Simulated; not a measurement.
# BN with one N vacancy: a line through a two-coordinate scan, part 3 of 3

How does the energy of BN with one N vacancy (15 atoms in the cell, cell charge +3) vary with shift of N14 across the path, along [-1 1 0], at path of N14 from its site (0) to the vacancy (1), 2.318 Å = 0.125?

DFT LDA, scalar-relativistic, plane waves, PAW. Earlier steps stand in the parts before.

## (6) The run at (0.125, −0.250 Å)

Contents of input.yaml:

```yaml
crystal:
  lattice:
    - [0.0, 0.0, -5.0414929705]
    - [-4.366750825, 0.0, -2.5207464853]
    - [0.0, 4.366750825, -2.5207464853]
  atoms:
    - { symbol: B, position: [0.9240566984, 0.8259433016, 0.8259433016] }
    - { symbol: B, position: [0.4240566984, 0.8259433016, 0.8259433016] }
    - { symbol: B, position: [0.5, 0.6740566984, 0.3259433016] }
    - { symbol: B, position: [0.0, 0.6740566984, 0.3259433016] }
    - { symbol: B, position: [0.5, 0.3259433016, 0.6740566984] }
    - { symbol: B, position: [0.0, 0.3259433016, 0.6740566984] }
    - { symbol: B, position: [0.5759433016, 0.1740566984, 0.1740566984] }
    - { symbol: B, position: [0.0759433016, 0.1740566984, 0.1740566984] }
    - { symbol: "N", position: [0.75, 0.1877092656, 0.8122907344] }
    - { symbol: "N", position: [0.3122907344, 0.6877092656, 0.6877092656] }
    - { symbol: "N", position: [0.8122907344, 0.6877092656, 0.6877092656] }
    - { symbol: "N", position: [0.6877092656, 0.3122907344, 0.3122907344] }
    - { symbol: "N", position: [0.1877092656, 0.3122907344, 0.3122907344] }
    - { symbol: "N", position: [0.2904824324, 0.8187356183, 0.1002995168] }
    - { symbol: "N", position: [0.75, 0.8122907344, 0.1877092656] }
total_charge: 3
basis:
  ecutwfc: 420
kpoints:
  mp_grid: { grid: [6, 6, 6] }
hamiltonian:
  xc: lda
  pseudopotentials: { kind: paw, paw: { folder: soft_1 } }
scf:
  occupations: { method: gaussian, width: 0.05 }
output:
  forces: true
  stress: true
  eigenvalues: true
  write_density: true
  write_potential: true
  elf: true
  volumetric_format: npy
```

Started as:

```bash
dft run input.yaml --threads 4 --pin off --max-ram 8192MiB --backend cpu --events-out ev --progress --plain --runs-dir out
```

Log:

```text
Warning: <dir> the record states the generating functional pbe (its physics header spells it `PBE`), which answers neither for hamiltonian.xc's functional nor for the lda family's — results may be inconsistent (PPs are generated against a specific XC)
Warning: <dir> the record states the generating functional pbe (its physics header spells it `PBE`), which answers neither for hamiltonian.xc's functional nor for the lda family's — results may be inconsistent (PPs are generated against a specific XC)
Warning: RAYON_NUM_THREADS=4 ignored (pool sized by the plan → 4); use --threads N
Engine: dft, aarch64-unknown-linux-gnu
Pseudopotentials: kind: paw
Pseudopotential: B, paw, valence charge 3, recommended cutoff 420 eV (normal), <dir>
Pseudopotential: N, paw, valence charge 5, recommended cutoff 420 eV (normal), <dir>
Functional definition: SPW92
  exchange = slater_x
  correlation = pw_c
Crystal: 15 atoms, lattice volume = 96.134 Å³
Basis set: ecut = 420 eV, 1945 PW (Γ)
Bands: 43, of which v1, the nominal top of the filled ones, is band 28 counted from 1 (27 counted from 0)
Symmetry: 2 space group operations
Space group: Cm (ITA 8), of the structure as read, at distance tolerance 4.6e-5 Å
k-points: 68 of 216 (time reversal used)
Non-local potential: B, projectors of the file, l = 0: 2, l = 1: 2, l = 2: 1
Non-local potential: N, projectors of the file, l = 0: 2, l = 1: 2, l = 2: 1
PAW form: soft (Blöchl's): semilocal exchange-correlation on the pseudo side does not see the compensation charge
PAW frozen core: B, regenerated for the run's functional, and the local potential with it (the file was generated under x = pbe(κ = 0.804, μ = 0.2195149727645171), c = pbe(β = 0.06672455060314922))
PAW frozen core: N, regenerated for the run's functional, and the local potential with it (the file was generated under x = pbe(κ = 0.804, μ = 0.2195149727645171), c = pbe(β = 0.06672455060314922))
PAW one-centre angular grid: B, 110 points (default); XC on 64 Gauss nodes
PAW one-centre angular grid: N, 110 points (default); XC on 64 Gauss nodes
Initial density: superposition of atomic densities (chi_scale 0.1, normalization cell, long waves kept (reshape's long-wave potential 0.06 eV rms))
Initial wavefunctions: pseudopotential atomic-orbital guess
Functional: x = slater, c = lda
SCF iter   1: F=—  HF=-3873.359809 eV  |F-HF|=—  |Δ(HF+E_count)|=         —  Δρ=2.17e-1  dr2=4.96e1  ethr=3.10e-3  ⟨swp⟩=6.0  Hψ=11984  notcnv=0  defer=395
preconditioner: auto → Resta (q_TF=auto, 2.493 Å⁻¹)  ε∞=3.7  [insulator: Δε(μ)=1.885 eV  Ē_g=17.102 eV  σ=0.050 eV  W_gap=1.00  n_scr=18 (ndim 8)  ℏωp=28.3 eV  f_vac=0.000  D(μ)=0.00/eV (n_scr^D=0)  ε∞_Penn≈3.7]
SCF iter   2: F=—  HF=-3858.340782 eV  |F-HF|=—  |Δ(HF+E_count)|=    1.50e1  Δρ=7.10e-2  dr2=3.51e0  ethr=3.10e-3  ⟨swp⟩=3.3  Hψ=6638  notcnv=0  defer=735
preconditioner: auto → Kerker (q_TF=auto, 2.493 Å⁻¹)  [metal: Δε(μ)=0.013 eV  Ē_g=15.681 eV  σ=0.050 eV  W_gap=0.15  n_scr=18 (ndim 8)  ℏωp=28.3 eV  f_vac=0.000  D(μ)=2.49/eV (n_scr^D=16)]
SCF iter   3: F=—  HF=-3857.367614 eV  |F-HF|=—  |Δ(HF+E_count)|=   9.73e-1  Δρ=3.52e-2  dr2=9.39e-1  ethr=3.10e-3  ⟨swp⟩=3.3  Hψ=5289  notcnv=0  defer=687
SCF iter   4: F=—  HF=-3857.017920 eV  |F-HF|=—  |Δ(HF+E_count)|=   3.50e-1  Δρ=5.08e-3  dr2=2.69e-2  ethr=1.68e-3  ⟨swp⟩=2.9  Hψ=4400  notcnv=0  defer=687
SCF iter   5: F=—  HF=-3857.015876 eV  |F-HF|=—  |Δ(HF+E_count)|=   2.04e-3  Δρ=2.36e-3  dr2=5.65e-3  ethr=4.80e-5  ⟨swp⟩=2.1  Hψ=4232  notcnv=0  defer=687
SCF iter   6: F=—  HF=-3857.015025 eV  |F-HF|=—  |Δ(HF+E_count)|=   8.51e-4  Δρ=6.87e-4  dr2=5.11e-4  ethr=1.01e-5  ⟨swp⟩=2.2  Hψ=3976  notcnv=0  defer=685
SCF iter   7: F=—  HF=-3857.014950 eV  |F-HF|=—  |Δ(HF+E_count)|=   7.48e-5  Δρ=1.84e-4  dr2=3.90e-5  ethr=9.12e-7  ⟨swp⟩=2.2  Hψ=3796  notcnv=0  defer=685
SCF iter   8: F=—  HF=-3857.014950 eV  |F-HF|=—  |Δ(HF+E_count)|=   5.88e-7  Δρ=9.02e-5  dr2=7.36e-6  ethr=6.96e-8  ⟨swp⟩=2.5  Hψ=4548  notcnv=0  defer=685
SCF iter   9: F=—  HF=-3857.014948 eV  |F-HF|=—  |Δ(HF+E_count)|=   1.60e-6  Δρ=2.57e-5  dr2=7.23e-7  ethr=1.31e-8  ⟨swp⟩=2.0  Hψ=3977  notcnv=0  defer=685
SCF iter  10: F=-3857.014948 eV  HF=-3857.014948 eV  |F-HF|=1.33e-8  |Δ(HF+E_count)|=   1.35e-7  Δρ=5.26e-6  dr2=3.11e-8  ethr=1.79e-10  ⟨swp⟩=18.6  Hψ=24880  notcnv=0
SCF 1 converged in 10 iterations: F = -3857.014948 eV  dr2 = 3.11e-8
SCF converged after 10 iterations
Free energy (F): -3857.014948 eV
Harris-Foulkes:  -3857.014948 eV  (|F-HF|=1.33e-8)
Internal energy: -3857.012247 eV  (E = F + TS)
E sigma→0 (E₀):  -3857.013597 eV
Entropy (-TS):   -0.002701 eV (-0.180 meV/atom)
Fermi energy:    8.826030 eV
--- Per-component energies (eV) ---
  E_band       = 92.626372
  E_kinetic    = 1256.107643
  E_local      = -1437.243059  (includes V_loc(G=0)·N_el)
  E_nonlocal   = 316.019103
  E_hartree    = 460.091029
  E_xc         = -639.905924
  E_vxc        = -790.004223  (∫ρ·V_xc dr)
  E_paw        = -1408.570070  (= ΣΔE_a)
  E_vpaw       = -172.440536  (= ΣTr[D̂ρ^β])
  E_aug_tail   = 0.005918  (compensation charges beyond the density's cutoff)
  E_ewald      = -2404.443869
  E_core_change = 0.926982  (= ΣΔE_core)
  E_smearing   = -0.002701  (= −TS)
  E_closure    = 0.000000  (closes the sum)
  E_deformation_potential = 57.860399  (in the stress; not in F)
  Σ components = -3857.014948   (vs F -3857.014948, Δ=0.00e0)
--- Forces (eV/Å), atoms counted from 1 ---
  atom   1  B     -0.79936982    -0.09988775    -0.00000000
  atom   2  B      3.92116379   -14.00730814     0.00000000
  atom   3  B     -0.22948316    -0.86382638    -0.69437527
  atom   4  B     -0.22948316    -0.86382638     0.69437527
  atom   5  B     -1.85078917    -1.42028736    -3.77754507
  atom   6  B     -1.85078917    -1.42028736     3.77754507
  atom   7  B      0.17872896    -0.69186272     0.00000000
  atom   8  B     -0.01518146     3.26477602    -0.00000000
  atom   9  N      0.52887806     0.47715249     0.00000000
  atom  10  N     -0.15790321    -1.52818564     1.52616354
  atom  11  N     -0.15790321    -1.52818564    -1.52616354
  atom  12  N      0.75710368    -0.67850410     0.23206694
  atom  13  N      0.75710368    -0.67850410    -0.23206694
  atom  14  N     -1.13628760    19.39384474    -0.00000000
  atom  15  N      0.28417581     0.64488111    -0.00000000
  max |Σ_I F_I| component: 3.60e-5 eV/Å
--- Stress (GPa, compression-positive) ---
       14.807383      -6.422553       0.000000
       -6.422555      46.636645      -0.000000
        0.000000      -0.000000      17.069073
  P = ⅓ Tr σ = 26.1710 GPa (261.710 kbar)
--- Band table (eV; the first three rows and the last of 68) ---
  k-point 0: bands = ["-9.9911", "-7.0267", "-6.3177", "-6.1161", "-5.8051", "-5.2161", "-4.9263", "-0.2533", "-0.1964", "0.4143", "0.5536", "1.1489", "1.5949", "2.3784", "2.9032", "3.7289", "4.3307", "4.5569", "5.5842", "5.7589", "6.1780", "6.6846", "7.0668", "7.3276", "7.3659", "8.2846", "8.6861", "9.2876", "9.3741", "15.1281", "15.3576", "15.6132", "16.5045", "16.5726", "17.0477", "17.5276", "17.9702", "18.0156", "18.6200", "18.6975", "18.8282", "19.2550", "19.5968"]
  k-point 1: bands = ["-9.8568", "-7.2942", "-6.4047", "-6.3568", "-5.6648", "-5.0377", "-4.9349", "-0.3382", "0.0253", "0.3834", "0.9177", "1.4235", "1.8418", "1.9962", "2.8063", "3.8456", "4.1326", "4.8934", "5.3469", "5.6812", "6.4297", "6.6133", "7.0412", "7.1351", "7.3527", "8.1088", "8.5723", "9.0604", "9.1798", "14.5333", "15.1840", "15.3661", "16.7279", "16.8212", "17.4450", "17.6512", "17.9885", "18.0510", "18.7188", "18.8112", "18.9881", "19.3888", "19.8826"]
  k-point 2: bands = ["-9.4650", "-8.0227", "-6.5567", "-6.4301", "-5.5192", "-4.9561", "-4.9063", "-0.2971", "0.2874", "0.6613", "1.1073", "1.5941", "2.3497", "2.3542", "2.8021", "3.1938", "4.3797", "4.9282", "5.2458", "5.6299", "6.0455", "6.4655", "6.8830", "6.9546", "7.5420", "7.7707", "8.3282", "8.8907", "9.0121", "13.1876", "14.9078", "15.0381", "17.0998", "17.2133", "17.7981", "17.9740", "18.1523", "18.7196", "18.8438", "19.0353", "19.4944", "19.6578", "19.7186"]
  k-point 67: bands = ["-8.5024", "-8.1739", "-7.5274", "-7.4204", "-5.1631", "-4.9701", "-4.7546", "0.3964", "0.7943", "0.9021", "1.2753", "2.1518", "2.6506", "2.8811", "3.3421", "3.5774", "4.0999", "4.5172", "5.1514", "5.2326", "5.5242", "5.7045", "6.3517", "6.8976", "7.3973", "7.4955", "7.8257", "7.9405", "9.4785", "12.4498", "13.7237", "14.0634", "16.6371", "17.2536", "17.9695", "18.5166", "18.8148", "19.0281", "19.5264", "19.7908", "19.9792", "20.2431", "20.5250"]
```

Wall time 24 s (4 threads of Arm Neoverse N1, shared host); peak memory 0.5 GiB.

The maps below are laid out on this run's own conventional cell (a, b, c = 8.734, 5.041, 6.176 Å).

Density in a lattice plane of the grid's cell (edges 8.73 and 6.18 Å, at 0.000 of the third edge), which holds B and N.

Ten even steps from '0' (0.07 e/Å³) to '9' (3.53 e/Å³):
```
000000000000000000000000
012100000000012100000000
475211110001475211110001
995211100016995211100016
952111000149952111000149
311210000256311210000256
113200001231113210001231
365200001211365200001211
994100011125994100011125
961000111259961000111259
410001111257410001111257
000000000121000000000121
000000000000000000000000
000000000000000000000000
```
Columns run along the first of these edges and rows up along the second, over one cell in 24 and 14 even steps from the bottom left corner. Atoms in the plane (fractional): B at (0.17, 0.67), B at (0.67, 0.67), B at (0.83, 0.33), B at (0.33, 0.33), N at (1.00, 0.69), N at (0.50, 0.69), N at (1.00, 0.31), N at (0.50, 0.31).

ELF in the same plane.

Values, 8 rows by 12 columns:
```
0.21 0.63 0.48 0.21 0.21 0.05 0.21 0.63 0.48 0.21 0.21 0.05
0.58 0.78 0.50 0.25 0.14 0.24 0.58 0.78 0.51 0.25 0.14 0.24
0.57 0.64 0.04 0.19 0.09 0.70 0.57 0.64 0.04 0.19 0.09 0.70
0.24 0.90 0.60 0.03 0.67 0.89 0.24 0.90 0.60 0.03 0.67 0.89
0.58 0.68 0.13 0.27 0.08 0.62 0.58 0.68 0.13 0.28 0.07 0.62
0.56 0.35 0.22 0.35 0.54 0.77 0.56 0.35 0.22 0.36 0.54 0.77
0.25 0.05 0.38 0.29 0.49 0.62 0.25 0.05 0.38 0.29 0.49 0.62
0.02 0.05 0.05 0.03 0.04 0.04 0.02 0.05 0.05 0.03 0.04 0.04
```
Columns run along the first of these edges and rows up along the second, over one cell in 12 and 8 even steps from the bottom left corner. Atoms in the plane (fractional): B at (0.17, 0.67), B at (0.67, 0.67), B at (0.83, 0.33), B at (0.33, 0.33), N at (1.00, 0.69), N at (0.50, 0.69), N at (1.00, 0.31), N at (0.50, 0.31).

Both are smooth fields of the valence electrons: close to the nuclei they are not physical.

Outside the cores ELF peaks at 0.93 on the N–B line, 0.7 Å from N; 0.62 on the B–B line, 1.1 Å from B.

## (7) The run at (0.125, −0.125 Å)

input.yaml: that of step 6 with these lines changed.

```diff
@@ -19,3 +19,3 @@
     - { symbol: "N", position: [0.1877092656, 0.3122907344, 0.3122907344] }
-    - { symbol: "N", position: [0.2904824324, 0.8187356183, 0.1002995168] }
+    - { symbol: "N", position: [0.2702412162, 0.8389768346, 0.120540733] }
     - { symbol: "N", position: [0.75, 0.8122907344, 0.1877092656] }
@@ -35,5 +35 @@
   eigenvalues: true
-  write_density: true
-  write_potential: true
-  elf: true
-  volumetric_format: npy
```

Started as:

```bash
dft run input.yaml --threads 4 --pin off --max-ram 8192MiB --backend cpu --events-out ev --progress --plain --runs-dir out
```

Log, shortened:

```text
Warning: <dir> the record states the generating functional pbe (its physics header spells it `PBE`), which answers neither for hamiltonian.xc's functional nor for the lda family's — results may be inconsistent (PPs are generated against a specific XC)
[...]
Warning: RAYON_NUM_THREADS=4 ignored (pool sized by the plan → 4); use --threads N
[...]
Pseudopotentials: kind: paw
Pseudopotential: B, paw, valence charge 3, recommended cutoff 420 eV (normal), <dir>
Pseudopotential: N, paw, valence charge 5, recommended cutoff 420 eV (normal), <dir>
Functional definition: SPW92
[...]
  atom   2  B      4.68395117    -7.06315612     0.00000000
  atom   3  B     -0.45349459    -0.74543449    -0.54201508
  atom   4  B     -0.45349459    -0.74543449     0.54201508
  atom   5  B     -1.76090555    -1.54125620    -3.76780010
  atom   6  B     -1.76090555    -1.54125620     3.76780010
  atom   7  B      0.07179641    -0.73293336     0.00000000
  atom   8  B     -0.76146722     3.91266595    -0.00000000
[...]
--- Stress (GPa, compression-positive) ---
       17.819486      -9.174029       0.000000
       -9.174029      33.179253      -0.000000
        0.000000      -0.000000      17.127403
  P = ⅓ Tr σ = 22.7087 GPa (227.087 kbar)
--- Band table (eV; the first three rows and the last of 68) ---
[...]
```

It took 18 s on 4 threads of Arm Neoverse N1, shared host; peak memory 0.48 GiB.

## (8) The run at (0.125, 0.000 Å)

input.yaml: that of step 7 with these lines changed.

```diff
@@ -19,3 +19,3 @@
     - { symbol: "N", position: [0.1877092656, 0.3122907344, 0.3122907344] }
-    - { symbol: "N", position: [0.2702412162, 0.8389768346, 0.120540733] }
+    - { symbol: "N", position: [0.25, 0.8592180508, 0.1407819492] }
     - { symbol: "N", position: [0.75, 0.8122907344, 0.1877092656] }
@@ -35 +35,5 @@
   eigenvalues: true
+  write_density: true
+  write_potential: true
+  elf: true
+  volumetric_format: npy
```

Started as:

```bash
dft run input.yaml --threads 4 --pin off --max-ram 8192MiB --backend cpu --events-out ev --progress --plain --runs-dir out
```

Log, shortened:

```text
Warning: <dir> the record states the generating functional pbe (its physics header spells it `PBE`), which answers neither for hamiltonian.xc's functional nor for the lda family's — results may be inconsistent (PPs are generated against a specific XC)
[...]
Warning: RAYON_NUM_THREADS=4 ignored (pool sized by the plan → 4); use --threads N
[...]
Pseudopotentials: kind: paw
Pseudopotential: B, paw, valence charge 3, recommended cutoff 420 eV (normal), <dir>
Pseudopotential: N, paw, valence charge 5, recommended cutoff 420 eV (normal), <dir>
Functional definition: SPW92
[...]
  atom   2  B      4.48972917    -2.88592071     0.00000000
  atom   3  B     -0.60572829    -0.60572829    -0.49265411
  atom   4  B     -0.60572829    -0.60572829     0.49265411
  atom   5  B     -1.65248998    -1.65248998    -3.75490939
  atom   6  B     -1.65248998    -1.65248998     3.75490939
  atom   7  B     -0.02084676    -0.77288748     0.00000000
  atom   8  B     -2.88592071     4.48972917    -0.00000000
[...]
--- Stress (GPa, compression-positive) ---
       23.792868      -9.956653       0.000000
       -9.956653      23.792868      -0.000000
        0.000000      -0.000000      17.043917
  P = ⅓ Tr σ = 21.5432 GPa (215.432 kbar)
--- Band table (eV; the first three rows and the last of 46) ---
[...]
```

It took 15 s on 4 threads of Arm Neoverse N1, shared host; peak memory 0.44 GiB.

## (9) Results

The summary covers parts 1 to 3.

```
shift of N14 across the path, along [-1 1 0] (Å)  step  energy (eV)  slope (eV per Å)  pressure (GPa)  largest force on an atom (eV/Å)
                                          −0.500     3          7.4               −30            39.8                             47.1
                                          −0.375     4          4.1               −23            31.9                             31.6
                                          −0.250     6          1.8               −15            26.2                             19.4
                                          −0.125     7         0.44                −7            22.7                             10.4
                                           0.000     8          0.0                 0            21.5                              6.0
                                           0.125     –         0.44                 7            22.7                             10.4
                                           0.250     –          1.8                15            26.2                             19.4
                                           0.375     –          4.1                23            31.9                             31.6
                                           0.500     –          7.4                30            39.8                             47.1
```

Energies count from the lowest point of the line. Rows without a step come from runs not printed here or follow by symmetry. Slopes come from the forces (and the stress, where the cell changes), not from differences of energies.

```tsv
run	outcome
step 5, run with ecutrho_ratio 9, mp_grid.shift [0.5, 0.5, 0.5], ecutwfc left out (against step 4)	-0.3 meV/atom
```

What this shows: Along the line the energy is lowest at 0.000 Å. The highest point computed, at −0.500 Å, lies 7.4 eV above the lowest. This is one cut through a surface in two coordinates; the map's lowest point lies off it. The cell is charged and small, and no correction for images or background is made. The final runs have no spin polarisation, so no magnetic state was tried and one may lie lower. Where forces pass 15 eV/Å atoms stand far too close, the PAW spheres overlap strongly and those numbers are rough.
